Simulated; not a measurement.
# Ta2N: Si on a Ta site, part 2 of 3

What does Si on a Ta site do to the electrons of Ta2N (P-3m1 host)? The defect is relaxed in a supercell and its densities are compared with the perfect crystal's.

DFT PBE, scalar-relativistic, plane waves, PAW. Earlier steps stand in the parts before.

## (4) The neutral defect

input.yaml

```yaml
crystal:
  lattice:
    - [9.338585, 0.0, 0.0]
    - [-4.669292, 8.087451, 0.0]
    - [0.0, 0.0, 9.739682]
  atoms:
    - { symbol: Si, position: [0.2407773125, 0.1480315922, 0.3228687971], spin: 0.2 }
    - { symbol: Ta, position: [0.222384235, 0.1113175863, 0.8739036749] }
    - { symbol: Ta, position: [0.2252830572, 0.4454839355, 0.3758487308] }
    - { symbol: Ta, position: [0.2219320031, 0.445073349, 0.8716845738] }
    - { symbol: Ta, position: [0.2232296894, 0.7834034064, 0.3766704225] }
    - { symbol: Ta, position: [0.2232675001, 0.7793787459, 0.872972418] }
    - { symbol: Ta, position: [0.5540602128, 0.1091353782, 0.3749629557] }
    - { symbol: Ta, position: [0.5564246998, 0.1104316272, 0.8743653409] }
    - { symbol: Ta, position: [0.5536642098, 0.4455062456, 0.3758555786] }
    - { symbol: Ta, position: [0.5566028372, 0.4450674204, 0.8717059328] }
    - { symbol: Ta, position: [0.5549287839, 0.7764313808, 0.3730850812] }
    - { symbol: Ta, position: [0.5542666641, 0.7750569763, 0.8754773015] }
    - { symbol: Ta, position: [0.8885330059, 0.109140986, 0.3750070931] }
    - { symbol: Ta, position: [0.8874731707, 0.1104345048, 0.87439486] }
    - { symbol: Ta, position: [0.8890820208, 0.4447183748, 0.3741103404] }
    - { symbol: Ta, position: [0.8901760971, 0.4468769635, 0.8730141472] }
    - { symbol: Ta, position: [0.8935898877, 0.7833799444, 0.3766581262] }
    - { symbol: Ta, position: [0.8895830261, 0.7793732855, 0.8729513188] }
    - { symbol: Ta, position: [0.1093491452, 0.2238252716, 0.1233436236] }
    - { symbol: Ta, position: [0.1120320361, 0.2185146424, 0.6268774483] }
    - { symbol: Ta, position: [0.1122144195, 0.5565145483, 0.1303040852] }
    - { symbol: Ta, position: [0.1124500127, 0.5545327164, 0.6282261321] }
    - { symbol: Ta, position: [0.1123174783, 0.8911530798, 0.1320526446] }
    - { symbol: Ta, position: [0.1113674391, 0.8893351539, 0.6273321373] }
    - { symbol: Ta, position: [0.447971889, 0.2238426579, 0.123303829] }
    - { symbol: Ta, position: [0.4398987901, 0.2185740329, 0.6268739509] }
    - { symbol: Ta, position: [0.4435780685, 0.5536689327, 0.1301267241] }
    - { symbol: Ta, position: [0.4490972432, 0.5647572646, 0.6286724579] }
    - { symbol: Ta, position: [0.4443195181, 0.889455186, 0.1292818708] }
    - { symbol: Ta, position: [0.4473517077, 0.8893957112, 0.6320059222] }
    - { symbol: Ta, position: [0.7782482195, 0.2229999661, 0.1293753491] }
    - { symbol: Ta, position: [0.7778918377, 0.2223601458, 0.6287406525] }
    - { symbol: Ta, position: [0.7777730805, 0.5565096991, 0.1302845609] }
    - { symbol: Ta, position: [0.775507946, 0.554526382, 0.6282082036] }
    - { symbol: Ta, position: [0.7786009093, 0.8894597271, 0.1292890062] }
    - { symbol: Ta, position: [0.7754148661, 0.8893773345, 0.6320160886] }
    - { symbol: "N", position: [0.0010434112, -0.0005869987, 0.0001992198] }
    - { symbol: "N", position: [-0.0059613176, -0.0025883105, 0.5061960211], spin: 0.2 }
    - { symbol: "N", position: [-0.0006405841, 0.33569605, -0.0003171624] }
    - { symbol: "N", position: [0.0005489446, 0.3329471652, 0.5006263753] }
    - { symbol: "N", position: [0.0016780234, 0.6698798158, 0.002395799] }
    - { symbol: "N", position: [-0.0002479091, 0.6660855566, 0.5026157876] }
    - { symbol: "N", position: [0.3318461005, -0.0005735841, 0.0002092077] }
    - { symbol: "N", position: [0.3367966267, -0.0025205497, 0.5061816289], spin: 0.2 }
    - { symbol: "N", position: [0.3351732561, 0.3368886965, -0.0015046178] }
    - { symbol: "N", position: [0.3071189377, 0.2808569331, 0.475358882], spin: 0.2 }
    - { symbol: "N", position: [0.3310640056, 0.6654183863, 0.0017030034] }
    - { symbol: "N", position: [0.335053808, 0.6700320048, 0.5014343363] }
    - { symbol: "N", position: [0.6664138257, -0.0006169337, 0.0011544567] }
    - { symbol: "N", position: [0.6670949356, 0.0007795973, 0.5007926972] }
    - { symbol: "N", position: [0.6698237445, 0.3356816544, -0.0003271695] }
    - { symbol: "N", position: [0.6658226544, 0.3329239246, 0.5006114681] }
    - { symbol: "N", position: [0.6678398744, 0.6654278864, 0.001711354] }
    - { symbol: "N", position: [0.6684145284, 0.6700391423, 0.5014348962] }
magnetization:
  spin_polarized: true
basis:
  ecutwfc: 420
  fft_grid_basis: typed
kpoints:
  mp_grid: { grid: [3, 3, 1] }
hamiltonian:
  xc: pbe
  pseudopotentials: { kind: paw }
scf:
  occupations: { method: gaussian, width: 0.05 }
output:
  forces: true
  stress: false
  eigenvalues: true
  bader: true
  write_density: true
  volumetric_format: npy
  populations: true
```

Run with:

```console
dft run input.yaml --threads 8 --pin off --max-ram 16384MiB --backend cpu --events-out ev --progress --plain --runs-dir out
```

Log:

```text
Warning: RAYON_NUM_THREADS=8 ignored (pool sized by the plan → 8); use --threads N
Engine: dft, aarch64-unknown-linux-gnu
Pseudopotentials: kind: paw
Pseudopotential: Si, paw, valence charge 4, recommended cutoff 420 eV (normal), Si.paw
Pseudopotential: Ta, paw, valence charge 13, recommended cutoff 420 eV (normal), Ta.paw
Pseudopotential: N, paw, valence charge 5, recommended cutoff 420 eV (normal), N.paw
Functional definition: PBE
  parameter kappa = 0.804
  parameter beta = 0.06672455060314922
  exchange = pbe_x(kappa = kappa, mu = beta*pi^2/3)
  correlation = pbe_c(beta = beta)
Crystal: 54 atoms, lattice volume = 735.593 Å³
Basis set: ecut = 420 eV, 14385 PW (Γ), exchange–correlation on 128×128×144 points (8 copies of the dense FFT grid, shifted against one another)
Bands: 330, of which v1, the nominal top of the filled ones, is band 275 counted from 1 (274 counted from 0)
Symmetry: 1 space group operations
Space group: P1 (ITA 1), of the structure as read, at distance tolerance 9.0e-5 Å
Magnetic group: BNS 1.1 (UNI 1), of the structure as read, at distance tolerance 9.0e-5 Å
k-points: 5 of 9 (time reversal used)
Non-local potential: Si, projectors of the file, l = 0: 2, l = 1: 2, l = 2: 2
Non-local potential: Ta, projectors of the file, l = 0: 3, l = 1: 2, l = 2: 2, l = 3: 1
Non-local potential: N, projectors of the file, l = 0: 2, l = 1: 2, l = 2: 1
PAW form: soft (Blöchl's): semilocal exchange-correlation on the pseudo side does not see the compensation charge
PAW one-centre angular grid: Si, 110 points (default); XC on 64 Gauss nodes
PAW one-centre angular grid: Ta, 590 points (default); XC on 64 Gauss nodes
PAW one-centre angular grid: N, 110 points (default); XC on 64 Gauss nodes
Initial density: superposition of atomic densities (chi_scale 0.1, normalization cell, long waves kept (reshape's long-wave potential 0.19 eV rms))
Starting moments: Σ|m| = 0.8 μB on 4 of 54 sites
Initial wavefunctions: pseudopotential atomic-orbital guess
Functional: x = pbe(κ = 0.804, μ = 0.2195149727645171), c = pbe(β = 0.06672455060314922)
SCF iter   1: F=—  HF=-355230.196130 eV  |F-HF|=—  |Δ(HF+E_count)|=         —  Δρ=3.16e-2 (↑3.16e-2 ↓2.94e-2)  dr2=9.46e1  dr2_m=5.14e-2  M=0.044 μB ∫|m|=0.143 μB  β_m=0.30  ethr=3.10e-3  ⟨swp⟩=5.0  Hψ=12167  notcnv=0  defer=86
Mixer restart at iter 1: flushing history
preconditioner: auto → Kerker (q_TF=auto, 2.598 Å⁻¹)  [metal: Δε(μ)=0.035 eV  Ē_g=7.508 eV  σ=0.050 eV  W_gap=0.38  n_scr=212 (ndim 8)  ℏωp=22.5 eV  f_vac=0.000  D(μ)=26.12/eV (n_scr^D=210)]
spin=Collinear: Kerker preconditioning applied to the charge; magnetization (m = ρ↑ − ρ↓) channel mixes plain (no charge-response kernel on spin).
SCF iter   2: F=—  HF=-355223.103058 eV  |F-HF|=—  |Δ(HF+E_count)|=    7.09e0  Δρ=2.26e-2 (↑2.26e-2 ↓2.15e-2)  dr2=5.27e1  dr2_m=2.88e-2  M=0.035 μB ∫|m|=0.109 μB  β_m=0.65  ethr=3.10e-3  ⟨swp⟩=2.0  Hψ=4583  notcnv=0  defer=460
[... 7 lines left out ...]
SCF iter  10: F=—  HF=-355218.488028 eV  |F-HF|=—  |Δ(HF+E_count)|=   6.21e-7  Δρ=4.57e-6 (↑4.56e-6 ↓4.57e-6)  dr2=1.49e-6  dr2_m=6.44e-12  M=0.000 μB ∫|m|=0.000 μB  β_m=0.94  ethr=1.97e-9  ⟨swp⟩=2.0  Hψ=4632  notcnv=0  defer=464
SCF iter  11: F=—  HF=-355218.488028 eV  |F-HF|=—  |Δ(HF+E_count)|=   1.70e-7  Δρ=1.94e-6 (↑1.94e-6 ↓1.94e-6)  dr2=1.78e-7  dr2_m=1.78e-12  M=-0.000 μB ∫|m|=0.000 μB  β_m=0.88  ethr=2.70e-10  ⟨swp⟩=2.0  Hψ=4652  notcnv=0  defer=464
SCF iter  12: F=-355218.488028 eV  HF=-355218.488028 eV  |F-HF|=1.27e-8  |Δ(HF+E_count)|=   1.09e-8  Δρ=5.90e-7 (↑5.90e-7 ↓5.87e-7)  dr2=1.74e-8  dr2_m=7.87e-13  M=-0.000 μB ∫|m|=0.000 μB  ethr=1.82e-11  ⟨swp⟩=13.3  Hψ=15007  notcnv=0
SCF 1 converged in 12 iterations: F = -355218.488028 eV  dr2 = 1.74e-8
WARN: the starting moments were not kept: the SCF closed with an absolute magnetisation of 4.0e-6 μB, where they sum to 0.8 μB in size (4 sites). That is at most 0.1 of that sum. Measured as dr2_m measures the in/out step, that magnetisation stands 2.1e-13 eV from none, at or under the dr2_threshold of 1.0e-7 eV: it is no larger than a step whose dr2_m would equal this threshold. The system may hold no moment; this SCF shows only that its start led to no more than that. To try another start: raise the starting moments (crystal.atoms[].spin, magnetization.per_species, magnetization.initial_magnetization, or on a non-collinear deck that types none of these the spinor_matrix: blocks that start its atoms; where the total moment is fixed, keep their sum and leave initial_magnetization as it is; typed ones take the place of any that the run laid by itself, positive ones on a crystal's lanthanoids without a Hubbard term where scf.initial_density.shell_occupations: [] is typed) or, if the notice of its spin-set hold's release reads "site moments contracting" or "site moments show no strong build", lengthen the hold (scf.mixing.spin_hold: { on: { confirm: 4 } }). Each may lead to a state that holds a moment. A second SCF, from the converged charge density, with the starting moments and any scf.initial_density.shell_occupations laid on it anew, would have followed, and was not run: the deck does not ask for one (magnetization.retry_lost_moments is false, the default). To let it run, set magnetization.retry_lost_moments: true and run the deck again, where that key's refused combinations let it; where memory then withholds it, that run's warning says so.
SCF converged after 12 iterations
Magnetization: -0.0000 μB (274.5000 up, 274.5000 down)
Absolute magnetization: 0.0000 μB (∫|ρ↑−ρ↓|, with the PAW one-centre terms)
Spin contamination: 0.0000 ħ² per cell (⟨S²⟩ above its minimum at these occupations)
Per-site moments (μB) at R_I (Å): [(2.7646326129009854e-8, 0.7561001662738722), (9.177052154634057e-9, 0.895953786440734), (-4.424964461752549e-8, 0.9018900347411873), (4.238436998100101e-8, 0.8974016548900026), (-2.8259647338240578e-8, 0.8839774111063067), (4.880339228615083e-10, 0.8945618387437348), (-3.542924970577057e-8, 0.8950647414148557), (1.1487159377326622e-8, 0.8962357469526743), (-5.334815412114574e-8, 0.9018600057496806), (2.1871376853070904e-8, 0.8973633911795642), (2.200000173937806e-8, 0.8967383657544807), (2.169109684179134e-9, 0.9009408930373686), (-3.2351894806074084e-8, 0.895096298950967), (-1.5362880419084341e-9, 0.8962277628490894), (2.5468354825433575e-8, 0.901071166743983), (-1.2857989961406499e-8, 0.8940635263484069), (-1.1371043652510051e-8, 0.883925338955363), (-3.18396078120639e-8, 0.8945654619957246), (-5.05197464841621e-9, 0.8914352465028473), (-4.213956932602249e-8, 0.8831648724516616), (1.9386029640910075e-8, 0.8944247907614072), (-2.1124651159685732e-8, 0.8995999054968911), (-4.501319778394304e-8, 0.9034735901210746), (-3.9296545576762404e-8, 0.8958965632705986), (-9.899136688673292e-9, 0.8913441961371007), (-5.75726676983009e-8, 0.883165985698357), (2.100247242895956e-8, 0.8959281786315734), (-4.044165564772094e-8, 0.892707092773315), (-5.883372637532201e-8, 0.9022032426374176), (-9.958426118479522e-9, 0.8874595760649494), (-5.494054514403569e-9, 0.9031522578903575), (-2.974920148456585e-9, 0.900374011066325), (-5.817733446936736e-10, 0.894364878681618), (8.70470846027512e-9, 0.8996394747375693), (-6.137442587893079e-8, 0.9022639511023345), (-3.6684642907148307e-9, 0.8874096785506934), (1.501731834650393e-8, 0.8945654619957246), (1.657217160256125e-7, 0.8831648724516616), (7.513167676056683e-9, 0.8914352465028473), (2.586121787443799e-8, 0.8995999054968911), (2.064320984269951e-8, 0.9034735901210746), (7.634557050536009e-9, 0.8976395572733078), (1.2342898016335223e-8, 0.8945618387437348), (1.7020146228789484e-7, 0.883165985698357), (-5.717646484008195e-9, 0.8959281786315734), (1.2244081207521535e-7, 0.7561001662738722), (1.2566957752160174e-8, 0.8944247907614072), (1.4580061179765617e-8, 0.8927113358035795), (2.1518128063765208e-8, 0.8962277628490894), (2.086193282903952e-8, 0.8950647414148557), (1.6268601722816356e-8, 0.8913441961371007), (2.4355022245237845e-8, 0.8996394747375693), (8.402901757728296e-9, 0.894364878681618), (2.2507659222668507e-8, 0.892707092773315)]
Free energy (F): -355218.488028 eV
Harris-Foulkes:  -355218.488028 eV  (|F-HF|=1.27e-8)
Internal energy: -355218.463897 eV  (E = F + TS)
E sigma→0 (E₀):  -355218.475963 eV
Entropy (-TS):   -0.024131 eV (-0.447 meV/atom)
Fermi energy:    19.239829 eV
--- Per-component energies (eV) ---
  E_band       = -3238.003390
  E_kinetic    = 15219.005233
  E_local      = -22697.602998  (includes V_loc(G=0)·N_el)
  E_nonlocal   = 1331.897524
  E_hartree    = 7898.658076
  E_xc         = -8798.841125
  E_vxc        = -8585.777306  (∫ρ·V_xc dr)
  E_paw        = -296684.210553  (= ΣΔE_a)
  E_vpaw       = -4302.849034  (= ΣTr[D̂ρ^β])
  E_aug_tail   = 0.007104  (compensation charges beyond the density's cutoff)
  E_ewald      = -51487.377158
  E_smearing   = -0.024131  (= −TS)
  E_closure    = 0.000000  (closes the sum)
  Σ components = -355218.488028   (vs F -355218.488028, Δ=0.00e0)
--- Forces (eV/Å), atoms counted from 1 ---
  atom   1  Si     0.00001735     0.00404027    -0.03486939
  atom   2  Ta     0.00109264     0.00172390     0.00795064
  atom   3  Ta     0.00682147     0.00348036     0.01886854
  atom   4  Ta     0.00530831     0.00662705     0.01437488
  atom   5  Ta     0.00393046    -0.00648355     0.00427356
  atom   6  Ta     0.00431771    -0.01175545    -0.00483158
  atom   7  Ta     0.00299778     0.01225070     0.00830611
  atom   8  Ta     0.00881248    -0.00810844     0.01206464
  atom   9  Ta    -0.00849595     0.00137086     0.01705235
  atom  10  Ta    -0.00427024     0.00767937     0.01160733
  atom  11  Ta    -0.00042618     0.01860511     0.01825467
  atom  12  Ta    -0.00004117     0.01677138    -0.00365549
  atom  13  Ta    -0.00663476     0.01045301     0.00322593
  atom  14  Ta    -0.00883381    -0.00864755     0.00899082
  atom  15  Ta     0.00016235    -0.00760694     0.00651229
  atom  16  Ta    -0.00022905     0.00427114    -0.01115144
  atom  17  Ta    -0.00438850    -0.00506664     0.00477873
  atom  18  Ta    -0.00537665    -0.01155376    -0.00212248
  atom  19  Ta    -0.00294618     0.00229779    -0.00414576
  atom  20  Ta    -0.01474291     0.01709921     0.01711447
  atom  21  Ta     0.00759629    -0.00078191    -0.01529759
  atom  22  Ta     0.00656979     0.00456330    -0.00416231
  atom  23  Ta    -0.00109520    -0.00918666    -0.00835746
  atom  24  Ta     0.00104455    -0.01269006     0.03228889
  atom  25  Ta     0.00186464     0.00062882     0.00054321
  atom  26  Ta     0.01710296     0.01206071     0.01655081
  atom  27  Ta    -0.00149841    -0.01447337    -0.00759840
  atom  28  Ta    -0.00099938    -0.03177364    -0.01380252
  atom  29  Ta     0.00496496     0.00140273    -0.01612816
  atom  30  Ta     0.00826800     0.01162719     0.00000634
  atom  31  Ta    -0.00147411    -0.00686555    -0.01236363
  atom  32  Ta    -0.00039344    -0.00117225    -0.00158687
  atom  33  Ta    -0.00698802    -0.00046285    -0.01292247
  atom  34  Ta    -0.00559355     0.00486137    -0.00127935
  atom  35  Ta    -0.00383679     0.00131855    -0.01720906
  atom  36  Ta    -0.00581507     0.01166547     0.00078413
  atom  37  N     -0.00656164    -0.00372221    -0.00025217
  atom  38  N      0.00665446    -0.00221580    -0.01445330
  atom  39  N     -0.00414725    -0.00217282     0.00623348
  atom  40  N     -0.00387222    -0.00811836    -0.00622755
  atom  41  N     -0.00062798     0.00351972     0.01243457
  atom  42  N      0.00117082    -0.00220672    -0.00928158
  atom  43  N      0.00577807    -0.00420032    -0.00297203
  atom  44  N     -0.00364069    -0.00523078    -0.01384947
  atom  45  N     -0.00092856    -0.00191692     0.00045315
  atom  46  N      0.00268775    -0.01525098    -0.01001424
  atom  47  N      0.00329240     0.00936980     0.00033369
  atom  48  N     -0.00433338     0.00817162     0.00348928
  atom  49  N      0.00039158     0.00216948     0.00216187
  atom  50  N      0.00054573    -0.00578527    -0.00216031
  atom  51  N      0.00335533    -0.00148263     0.00583070
  atom  52  N      0.00444040    -0.00733093    -0.00558374
  atom  53  N     -0.00508359     0.00989291    -0.00126133
  atom  54  N      0.00408601     0.00829292     0.00317550
  max |Σ_I F_I| component: 1.21e-4 eV/Å
--- Band table (eV; the first three rows and the last of 10) ---
[... 4 lines left out ...]
--- Löwdin populations: 54 sites ---
  site symbol       q [e]    m [muB]
     0     Si      3.8086     0.0000
     1     Ta     12.5707     0.0000
     2     Ta     12.5476    -0.0000
     3     Ta     12.5525     0.0000
     4     Ta     12.5098    -0.0000
     5     Ta     12.5528     0.0000
     6     Ta     12.5026    -0.0000
     7     Ta     12.5589     0.0000
     8     Ta     12.5477    -0.0000
     9     Ta     12.5526     0.0000
    10     Ta     12.5483     0.0000
    11     Ta     12.5494     0.0000
    12     Ta     12.5026    -0.0000
    13     Ta     12.5589    -0.0000
    14     Ta     12.5546     0.0000
    15     Ta     12.5509    -0.0000
    16     Ta     12.5096    -0.0000
    17     Ta     12.5528    -0.0000
    18     Ta     12.5789    -0.0000
    19     Ta     12.5013    -0.0000
    20     Ta     12.5516     0.0000
    21     Ta     12.5600    -0.0000
    22     Ta     12.5476    -0.0000
    23     Ta     12.4953    -0.0000
    24     Ta     12.5788    -0.0000
    25     Ta     12.5013    -0.0000
    26     Ta     12.5454     0.0000
    27     Ta     12.6574    -0.0000
    28     Ta     12.5638    -0.0000
    29     Ta     12.5430    -0.0000
    30     Ta     12.5701    -0.0000
    31     Ta     12.5572    -0.0000
    32     Ta     12.5515     0.0000
    33     Ta     12.5601     0.0000
    34     Ta     12.5638    -0.0000
    35     Ta     12.5430    -0.0000
    36      N      5.6683     0.0000
    37      N      5.6937     0.0000
    38      N      5.6660     0.0000
    39      N      5.6773     0.0000
    40      N      5.6794     0.0000
    41      N      5.6736     0.0000
    42      N      5.6683     0.0000
    43      N      5.6938     0.0000
    44      N      5.6692    -0.0000
    45      N      5.7362     0.0000
    46      N      5.6822     0.0000
    47      N      5.6648     0.0000
    48      N      5.6762     0.0000
    49      N      5.6706     0.0000
    50      N      5.6659     0.0000
    51      N      5.6773     0.0000
    52      N      5.6822     0.0000
    53      N      5.6647     0.0000
  spilling = 0.006902 (of n_electrons = 549.000000)
--- Bader charges: 54 sites ---
  site symbol  charge [e]  shift [e]    m [muB]
     0     Si      0.1141     0.0017     0.0000
     1     Ta      0.8975     0.0006     0.0000
     2     Ta      0.9475     0.0010     0.0000
     3     Ta      0.8698     0.0006     0.0000
     4     Ta      0.9889     0.0004     0.0000
     5     Ta      0.8767     0.0006     0.0000
     6     Ta      0.9950     0.0005     0.0000
     7     Ta      0.8937     0.0007     0.0000
     8     Ta      0.9475     0.0010     0.0000
     9     Ta      0.8700     0.0006     0.0000
    10     Ta      0.8878     0.0006     0.0000
    11     Ta      0.9687     0.0006     0.0000
    12     Ta      0.9954     0.0005     0.0000
    13     Ta      0.8941     0.0007     0.0000
    14     Ta      0.8936     0.0007     0.0000
    15     Ta      0.8922     0.0006     0.0000
    16     Ta      0.9889     0.0004     0.0000
    17     Ta      0.8764     0.0006     0.0000
    18     Ta      1.0401     0.0015     0.0000
    19     Ta      0.9533     0.0004     0.0000
    20     Ta      0.8774     0.0007     0.0000
    21     Ta      0.9000     0.0007     0.0000
    22     Ta      0.9830     0.0007     0.0000
    23     Ta      0.9998     0.0005     0.0000
    24     Ta      1.0405     0.0015     0.0000
    25     Ta      0.9534     0.0004     0.0000
    26     Ta      0.8669     0.0008     0.0000
    27     Ta      0.6617     0.0002     0.0000
    28     Ta      0.8785     0.0008     0.0000
    29     Ta      0.9031     0.0005     0.0000
    30     Ta      0.8574     0.0007     0.0000
    31     Ta      0.8850     0.0007     0.0000
    32     Ta      0.8777     0.0007     0.0000
    33     Ta      0.9001     0.0007     0.0000
    34     Ta      0.8784     0.0008     0.0000
    35     Ta      0.9031     0.0005     0.0000
    36      N     -1.7898     0.0012     0.0000
    37      N     -1.6965     0.0002     0.0000
    38      N     -1.7893     0.0012     0.0000
    39      N     -1.7948     0.0014     0.0000
    40      N     -1.7779     0.0015     0.0000
    41      N     -1.7977     0.0013     0.0000
    42      N     -1.7898     0.0012     0.0000
    43      N     -1.6964     0.0002     0.0000
    44      N     -1.7814     0.0013     0.0000
    45      N     -1.9002     0.0051     0.0000
    46      N     -1.7872     0.0014     0.0000
    47      N     -1.7992     0.0012     0.0000
    48      N     -1.7917     0.0013     0.0000
    49      N     -1.7947     0.0012     0.0000
    50      N     -1.7894     0.0012     0.0000
    51      N     -1.7948     0.0014     0.0000
    52      N     -1.7872     0.0014     0.0000
    53      N     -1.7992     0.0012     0.0000
  estimated error of the sums over rays = 7.7e-4 e
```

It took 3.7 min on 8 threads of Arm Neoverse V2, shared host; peak memory 8.5 GiB.

Density of the defect cell less that of the perfect one in a lattice plane of the grid's cell (edges 9.34 and 9.74 Å, at 0.225 of the third edge), which holds Si and Ta.

Ten even steps from '0' (-4.09 e/Å³) to '9' (0.63 e/Å³):
```
888888888888888888888888
888888888888888888888888
888888888888888888888888
888888888888888888888888
888888888888888888888888
888888888888888888888888
888888888888888888888888
888888888888888888888888
888888888888888888888888
888889988888888888888888
875479998899888888899888
840028988888888888889988
830017888888888887889888
875468888888888888788888
888889888888888888888888
888888888888888888888888
888888888888888888888888
888888888888888888888888
888888888888888888888888
888888888888888888888888
```
Columns run along the first of these edges and rows up along the second, over one cell in 24 and 20 even steps from the bottom left corner. Atoms in the plane (fractional): Si at (0.15, 0.32), Ta at (0.11, 0.87), Ta at (0.45, 0.38), Ta at (0.45, 0.87), Ta at (0.78, 0.38), Ta at (0.78, 0.87).

(Part 2 of 3 ends here.)
